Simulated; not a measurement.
# YbB2 (P6/mmm): single point with PBE

Aim: the single point of YbB2 with PBE.

All numbers are computed with an electronic-structure code; they aren't measurements. Logs are shortened: lines on timing, memory, paths and dates and some standing lists are left out, and cuts for length are marked.

## 1. The crystal as given

It takes space group P6/mmm (No. 191, hexagonal). The conventional cell has a = 3.250 Å, b = 3.250 Å, c = 3.732 Å, α = 90.00°, β = 90.00°, γ = 120.00°. Yb (site symmetry 6/mmm) is surrounded by 12 B at 2.65 Å. Around B (site symmetry -6m2) lie 3 B at 1.88 Å.

## 2. Single point, PBE, collinear spin, ferromagnetic start

The input, input.yaml:

```yaml
crystal:
  lattice:
    - [3.2503, 0.0, 0.0]
    - [-1.62515, 2.8148423699, 0.0]
    - [0.0, 0.0, 3.7315]
  atoms:
    - { symbol: Yb, position: [0.0, 0.0, 0.0], spin: 2.5 }
    - { symbol: B, position: [0.6666666667, 0.3333333333, 0.5] }
    - { symbol: B, position: [0.3333333333, 0.6666666667, 0.5] }
hamiltonian:
  xc: pbe
  pseudopotentials: { kind: paw }
magnetization:
  spin_polarized: true
kpoints:
  mp_grid: { grid: [9, 9, 7] }
scf:
  occupations: { method: fermi_dirac, width: 0.05 }
output:
  forces: true
  stress: true
  eigenvalues: true
```

Potentials or basis: built-in PAW.

Started as:

```bash
$ dft run input.yaml --threads 2 --pin off --max-ram 5120MiB --backend cpu --events-out ev --progress --plain --runs-dir out
```

The program printed:

```text
Warning: where an SCF of this run starts from atoms to list the orders of its open shells, Yb (site 0, from 0) starts with 0.44 μB on its 4f shell and 0.44 μB on its 5d shell, in the place of the 2.50 μB that the deck gives it: its open shells can hold no more by Hund's first rule. To start from spheres of the given moment, type scf.initial_density.shell_occupations: []
Warning: RAYON_NUM_THREADS=2 ignored (pool sized by the plan → 2); use --threads N
Engine: dft, aarch64-unknown-linux-gnu
Pseudopotentials: kind: paw
Pseudopotential: Yb, paw, valence charge 24, recommended cutoff 420 eV (normal), Yb.paw
Pseudopotential: B, paw, valence charge 3, recommended cutoff 420 eV (normal), B.paw
Functional definition: PBE
  parameter kappa = 0.804
  parameter beta = 0.06672455060314922
  exchange = pbe_x(kappa = kappa, mu = beta*pi^2/3)
  correlation = pbe_c(beta = beta)
Crystal: 3 atoms, lattice volume = 34.140 Å³
Basis set: ecut = 420 eV, 709 PW (Γ), exchange–correlation on 48×48×50 points (8 copies of the dense FFT grid, shifted against one another)
Bands: 21, of which v1, the nominal top of the filled ones, is band 15 counted from 1 (14 counted from 0)
Symmetry: 24 space group operations
Space group: P6/mmm (ITA 191), of the structure as read, at distance tolerance 3.2e-5 Å
Magnetic group: BNS 191.233 (UNI 1463), of the structure as read, at distance tolerance 3.2e-5 Å
k-points: 48 of 567
Non-local potential: Yb, projectors of the file, l = 0: 3, l = 1: 2, l = 2: 2, l = 3: 3
Non-local potential: B, projectors of the file, l = 0: 2, l = 1: 2, l = 2: 1
PAW form: soft (Blöchl's): semilocal exchange-correlation on the pseudo side does not see the compensation charge
PAW one-centre angular grid: Yb, 590 points (default); XC on 64 Gauss nodes
PAW one-centre angular grid: B, 110 points (default); XC on 64 Gauss nodes
Initial density: superposition of atomic densities (chi_scale 0.1, normalization cell)
Starting moments: Σ|m| = 2.5 μB on 1 of 3 sites
Initial wavefunctions: pseudopotential atomic-orbital guess
Functional: x = pbe(κ = 0.804, μ = 0.2195149727645171), c = pbe(β = 0.06672455060314922)
SCF iter   1: F=—  HF=-14108.968195 eV  |F-HF|=—  |Δ(HF+E_count)|=         —  Δρ=6.04e-2 (↑6.04e-2 ↓3.73e-2)  dr2=4.83e0  dr2_m=8.73e-2  M=0.327 μB ∫|m|=0.328 μB  β_m=0.30  ethr=3.10e-3  ⟨swp⟩=5.6  Hψ=10310  notcnv=0
Mixer restart at iter 1: flushing history
preconditioner: auto → none  [metal: Δε(μ)=0.029 eV  Ē_g=12.329 eV  σ=0.050 eV  W_gap=0.14  n_scr=8 (ndim 8)  ℏωp=33.6 eV  f_vac=0.000  D(μ)=3.99/eV (n_scr^D=58)  sad-step TF]
SCF iter   2: F=—  HF=-14108.601561 eV  |F-HF|=—  |Δ(HF+E_count)|=   3.67e-1  Δρ=3.42e-2 (↑3.42e-2 ↓2.36e-2)  dr2=2.06e0  dr2_m=3.94e-2  M=0.325 μB ∫|m|=0.325 μB  β_m=0.40  ethr=3.10e-3  ⟨swp⟩=4.0  Hψ=5649  notcnv=0  defer=117
SCF iter   3: F=—  HF=-14107.994993 eV  |F-HF|=—  |Δ(HF+E_count)|=   6.07e-1  Δρ=2.37e-2 (↑2.37e-2 ↓7.49e-3)  dr2=1.41e-1  dr2_m=5.67e-2  M=0.229 μB ∫|m|=0.229 μB  β_m=0.41  ethr=3.10e-3  ⟨swp⟩=3.0  Hψ=4449  notcnv=0  defer=114
SCF iter   4: F=—  HF=-14107.985747 eV  |F-HF|=—  |Δ(HF+E_count)|=   9.25e-3  Δρ=1.15e-2 (↑1.15e-2 ↓7.27e-3)  dr2=1.48e-2  dr2_m=2.43e-2  M=0.191 μB ∫|m|=0.191 μB  β_m=0.70  ethr=4.71e-4  ⟨swp⟩=3.6  Hψ=4935  notcnv=0  defer=106
SCF iter   5: F=—  HF=-14107.989229 eV  |F-HF|=—  |Δ(HF+E_count)|=   3.48e-3  Δρ=2.96e-3 (↑1.72e-3 ↓2.96e-3)  dr2=3.92e-4  dr2_m=1.64e-3  M=0.116 μB ∫|m|=0.116 μB  β_m=0.85  ethr=4.92e-5  ⟨swp⟩=2.9  Hψ=4428  notcnv=0  defer=106
SCF iter   6: F=—  HF=-14107.989551 eV  |F-HF|=—  |Δ(HF+E_count)|=   3.22e-4  Δρ=1.78e-3 (↑1.78e-3 ↓1.37e-3)  dr2=2.52e-4  dr2_m=7.27e-4  M=0.071 μB ∫|m|=0.079 μB  β_m=0.93  ethr=1.31e-6  ⟨swp⟩=2.8  Hψ=4453  notcnv=0  defer=104
SCF iter   7: F=—  HF=-14107.989717 eV  |F-HF|=—  |Δ(HF+E_count)|=   1.66e-4  Δρ=8.27e-4 (↑8.27e-4 ↓8.01e-4)  dr2=1.58e-5  dr2_m=2.02e-4  M=0.045 μB ∫|m|=0.055 μB  β_m=0.96  ethr=8.40e-7  ⟨swp⟩=2.1  Hψ=3282  notcnv=0  defer=104
SCF iter   8: F=—  HF=-14107.989852 eV  |F-HF|=—  |Δ(HF+E_count)|=   1.35e-4  Δρ=2.04e-4 (↑1.44e-4 ↓2.04e-4)  dr2=2.85e-5  dr2_m=2.42e-6  M=0.004 μB ∫|m|=0.011 μB  β_m=0.96  ethr=5.28e-8  ⟨swp⟩=3.1  Hψ=4354  notcnv=0  defer=104
SCF iter   9: F=—  HF=-14107.989850 eV  |F-HF|=—  |Δ(HF+E_count)|=   1.66e-6  Δρ=6.02e-5 (↑6.02e-5 ↓4.42e-5)  dr2=2.80e-7  dr2_m=7.51e-7  M=0.004 μB ∫|m|=0.008 μB  β_m=0.98  ethr=5.28e-8  ⟨swp⟩=2.4  Hψ=3611  notcnv=0  defer=104
SCF iter  10: F=—  HF=-14107.989854 eV  |F-HF|=—  |Δ(HF+E_count)|=   3.55e-6  Δρ=5.99e-5 (↑5.62e-5 ↓5.99e-5)  dr2=4.11e-8  dr2_m=1.05e-6  M=0.003 μB ∫|m|=0.004 μB  β_m=0.98  ethr=9.34e-10  ⟨swp⟩=3.2  Hψ=4516  notcnv=0  defer=104
SCF iter  11: F=—  HF=-14107.989854 eV  |F-HF|=—  |Δ(HF+E_count)|=   5.39e-8  Δρ=2.01e-5 (↑2.01e-5 ↓1.72e-5)  dr2=4.76e-7  dr2_m=9.01e-9  M=0.000 μB ∫|m|=0.001 μB  β_m=0.85  ethr=1.37e-10  ⟨swp⟩=3.5  Hψ=4777  notcnv=0  defer=104
SCF iter  12: F=—  HF=-14107.989854 eV  |F-HF|=—  |Δ(HF+E_count)|=   2.60e-7  Δρ=5.42e-6 (↑5.42e-6 ↓3.80e-6)  dr2=2.32e-8  dr2_m=2.57e-9  M=0.000 μB ∫|m|=0.000 μB  β_m=0.75  ethr=1.37e-10  ⟨swp⟩=3.0  Hψ=4110  notcnv=0  defer=104
SCF iter  13: F=—  HF=-14107.989854 eV  |F-HF|=—  |Δ(HF+E_count)|=   1.24e-7  Δρ=7.92e-6 (↑7.56e-6 ↓7.92e-6)  dr2=6.77e-8  dr2_m=1.18e-10  M=-0.000 μB ∫|m|=0.000 μB  β_m=0.88  ethr=7.75e-11  ⟨swp⟩=2.5  Hψ=3700  notcnv=0  defer=104
SCF iter  14: F=—  HF=-14107.989855 eV  |F-HF|=—  |Δ(HF+E_count)|=   2.73e-7  Δρ=5.13e-6 (↑5.13e-6 ↓9.69e-7)  dr2=1.03e-8  dr2_m=1.46e-9  M=0.000 μB ∫|m|=0.000 μB  β_m=0.94  ethr=7.75e-11  ⟨swp⟩=3.0  Hψ=4128  notcnv=0  defer=104
SCF iter  15: F=—  HF=-14107.989855 eV  |F-HF|=—  |Δ(HF+E_count)|=   2.74e-8  Δρ=1.92e-6 (↑1.54e-6 ↓1.92e-6)  dr2=3.45e-9  dr2_m=1.40e-11  M=-0.000 μB ∫|m|=0.000 μB  β_m=0.94  ethr=3.42e-11  ⟨swp⟩=2.4  Hψ=3853  notcnv=0  defer=104
SCF iter  16: F=-14107.989855 eV  HF=-14107.989855 eV  |F-HF|=7.58e-9  |Δ(HF+E_count)|=   8.38e-9  Δρ=2.24e-6 (↑2.18e-6 ↓2.24e-6)  dr2=5.69e-9  dr2_m=1.90e-12  M=0.000 μB ∫|m|=0.000 μB  ethr=1.15e-11  ⟨swp⟩=9.8  Hψ=11207  notcnv=0
SCF 1 converged in 16 iterations: F = -14107.989855 eV  dr2 = 5.69e-9
WARN: the starting moments were not kept: the SCF closed with an absolute magnetisation of 4.2e-6 μB, where they sum to 2.5 μB in size (1 site). That is at most 0.1 of that sum. Measured as dr2_m measures the in/out step, that magnetisation stands 5.7e-12 eV from none, at or under the dr2_threshold of 1.0e-7 eV: it is no larger than a step whose dr2_m would equal this threshold. The system may hold no moment; this SCF shows only that its start led to no more than that. To try another start: raise the starting moments (crystal.atoms[].spin, magnetization.per_species, magnetization.initial_magnetization, or on a non-collinear deck that types none of these the spinor_matrix: blocks that start its atoms; where the total moment is fixed, keep their sum and leave initial_magnetization as it is; typed ones take the place of any that the run laid by itself, positive ones on a crystal's lanthanoids without a Hubbard term where scf.initial_density.shell_occupations: [] is typed) or, if the notice of its spin-set hold's release reads "site moments contracting" or "site moments show no strong build", lengthen the hold (scf.mixing.spin_hold: { on: { confirm: 4 } }). Each may lead to a state that holds a moment. A second SCF, from the converged charge density, with the starting moments and any scf.initial_density.shell_occupations laid on it anew, would have followed, and was not run: the deck does not ask for one (magnetization.retry_lost_moments is false, the default). To let it run, set magnetization.retry_lost_moments: true and run the deck again, where that key's refused combinations let it; where memory then withholds it, that run's warning says so.
SCF converged after 16 iterations
Magnetization: 0.0000 μB (15.0000 up, 15.0000 down)
Absolute magnetization: 0.0000 μB (∫|ρ↑−ρ↓|, with the PAW one-centre terms)
Spin contamination: 0.0000 ħ² per cell (⟨S²⟩ above its minimum at these occupations)
Per-site moments (μB) at R_I (Å): [(1.995038151044026e-6, 1.0915677871833367), (1.4812757171824526e-7, 0.7740816517253272), (1.481275717869766e-7, 0.7740816517253272)]
Free energy (F): -14107.989855 eV
Harris-Foulkes:  -14107.989855 eV  (|F-HF|=7.58e-9)
Internal energy: -14107.958874 eV  (E = F + TS)
E sigma→0 (E₀):  -14107.974364 eV
Entropy (-TS):   -0.030981 eV (-10.327 meV/atom)
Fermi energy:    15.014697 eV
--- Per-component energies (eV) ---
  E_band       = 169.490263
  E_kinetic    = 466.755427
  E_local      = -5650.183357  (includes V_loc(G=0)·N_el)
  E_nonlocal   = 543.462255
  E_hartree    = 2482.057555
  E_xc         = -234.973126
  E_vxc        = -289.514789  (∫ρ·V_xc dr)
  E_paw        = -7495.803921  (= ΣΔE_a)
  E_vpaw       = 134.863150  (= ΣTr[D̂ρ^β])
  E_aug_tail   = -0.000003  (compensation charges beyond the density's cutoff)
  E_ewald      = -4219.273704
  E_smearing   = -0.030981  (= −TS)
  E_closure    = -0.000000  (closes the sum)
  Σ components = -14107.989855   (vs F -14107.989855, Δ=0.00e0)
--- Forces (eV/Å), atoms counted from 1 ---
  atom   1  Yb    -0.00000000     0.00000000     0.00000000
  atom   2  B      0.00000000     0.00000000     0.00000000
  atom   3  B     -0.00000000    -0.00000000     0.00000000
  max |Σ_I F_I| component: 3.70e-17 eV/Å
--- Stress (GPa, compression-positive) ---
       -0.482822      -0.000000       0.000000
        0.000000      -0.482822       0.000000
        0.000000       0.000000       7.838074
  P = ⅓ Tr σ = 2.2908 GPa (22.908 kbar)
--- Band table (eV; the first three rows and the last of 96) ---
  k-point 0 ↑: bands = ["-35.8249", "-8.0429", "-7.6752", "-7.6752", "3.9031", "13.5277", "14.3177", "14.4492", "14.4492", "14.5522", "14.5522", "14.6035", "14.6035", "14.6725", "14.8022", "15.1688", "21.1531", "21.6863", "21.6863", "21.8217", "21.8217"]
  k-point 1 ↑: bands = ["-35.8237", "-8.1045", "-7.6716", "-7.6716", "4.1892", "12.4517", "14.2797", "14.2797", "14.3181", "14.6129", "14.6179", "14.6179", "14.6725", "14.8721", "14.8721", "16.4059", "20.2732", "20.2732", "21.2173", "21.2947", "21.2947"]
  k-point 2 ↑: bands = ["-35.8211", "-8.2385", "-7.6635", "-7.6635", "4.9375", "10.8509", "14.1702", "14.1702", "14.3190", "14.5794", "14.6545", "14.6545", "14.6726", "15.3898", "15.3898", "18.0370", "19.0439", "19.0440", "20.1845", "20.1845", "21.4001"]
  k-point 47 ↓: bands = ["-35.7471", "-8.3027", "-8.3027", "-8.0497", "8.1423", "8.1423", "11.6011", "14.3490", "14.3490", "14.4542", "14.6225", "14.6225", "14.6229", "14.6573", "14.6573", "14.6915", "22.0238", "23.5078", "23.6663", "23.6663", "24.4000"]
```

It took 9 s on 2 threads of Arm Neoverse N1, shared host; peak memory 0.38 GiB.

What came out:

```yaml
Free_energy: -14107.9899 eV
Pressure: 2.3 GPa
Band_gap_on_the_k_mesh: none (metal or under the smearing width)
Net_moment: 0.00 μB per cell
Absolute_moment: 0.00 μB per cell
```

Levels at points of the mesh, in eV from the Fermi level:
Spin up:
```
           k point  band 12  band 13  band 14  band 15  band 16  band 17  band 18  band 19
(0.00, 0.00, 0.00)    -0.41    -0.41    -0.34    -0.21     0.15     6.14     6.67     6.67
```
Spin down:
```csv
k point,band 12,band 13,band 14,band 15,band 16,band 17,band 18,band 19
"(0.00, 0.00, 0.00)",-0.41,-0.41,-0.34,-0.21,0.15,6.14,6.67,6.67
```

Caveat: spin-orbit coupling is left out, which moves the levels of the heavy elements; without U or exact exchange the f levels are misplaced, which can close gaps and shift moments and volumes; the starting moments weren't kept. The state reached can hang on the start; a lower one may exist.
